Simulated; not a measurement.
**Tl³⁺ in [Xe] 4f14 5d10: an all-electron calculation**

What are the levels of the thallium ion Tl3+, how large are its shells, and how does its energy divide?

The numbers are computed with a radial shooting solver on a logarithmic mesh, Libxc functionals (Dirac Kohn-Sham, PBEsol, spin-unpolarised, spherical densities, finite nucleus), except any that are marked as measured or tabulated.

## 1. Starting point

- element: thallium (Z = 81)
- charge: +3
- electrons: 78
- configuration: [Xe] 4f14 5d10
- nuclear rms radius: 5.4759 fm

The outer shells:

Tl³⁺
```
[Xe] core
4f [↑↓][↑↓][↑↓][↑↓][↑↓][↑↓][↑↓]
5d [↑↓][↑↓][↑↓][↑↓][↑↓]
```

## 2. The calculation

The run's settings:

```text
Z 81
configuration [Xe] 4f14 5d10
relativity Dirac
functional pbe_sol,pbe_sol
spin unpolarised
j_filling energy
nucleus finite rms 5.4759 fm
c 137.035999084
```

Started as:

```console
python run_ks.py task.json out
```

All runs below come from this command, one after another.

Q: Predict the outcome of this run.

**Answer**, as computed:

| quantity | value |
| --- | --- |
| total energy | -20275.9740 hartree |
| exchange-correlation share of it | 1.85 % |
| −T/E | 1.1576 |
| highest occupied level | 5d5/2, -43.405 eV |
| most extended occupied level | 5d5/2, <r> = 1.36 bohr |
| radius at density 0.001 e/bohr³ | 3.20 bohr |
| maxima of the radial density | 4 |
| ionisation energy, NIST | 51.14 (exp.) eV |

What this shows: The radial density shows 4 maxima for 5 occupied principal shells; where shells overlap, one shows as a shoulder or not at all. −T/E is 1.158: with relativity the kinetic term as defined here no longer equals −E. Minus the highest eigenvalue, 43.405 eV, is 85 % of the tabulated ionisation energy (51.14 eV); the potential of a semilocal functional falls off too fast, so its top eigenvalue is too shallow. 

**Sources of the measured values.**

From NIST: ionisation energy of Tl³⁺ 51.14 ± 0.04 eV.

The run behind this took 0.18 s of wall time on one thread (processor not recorded).
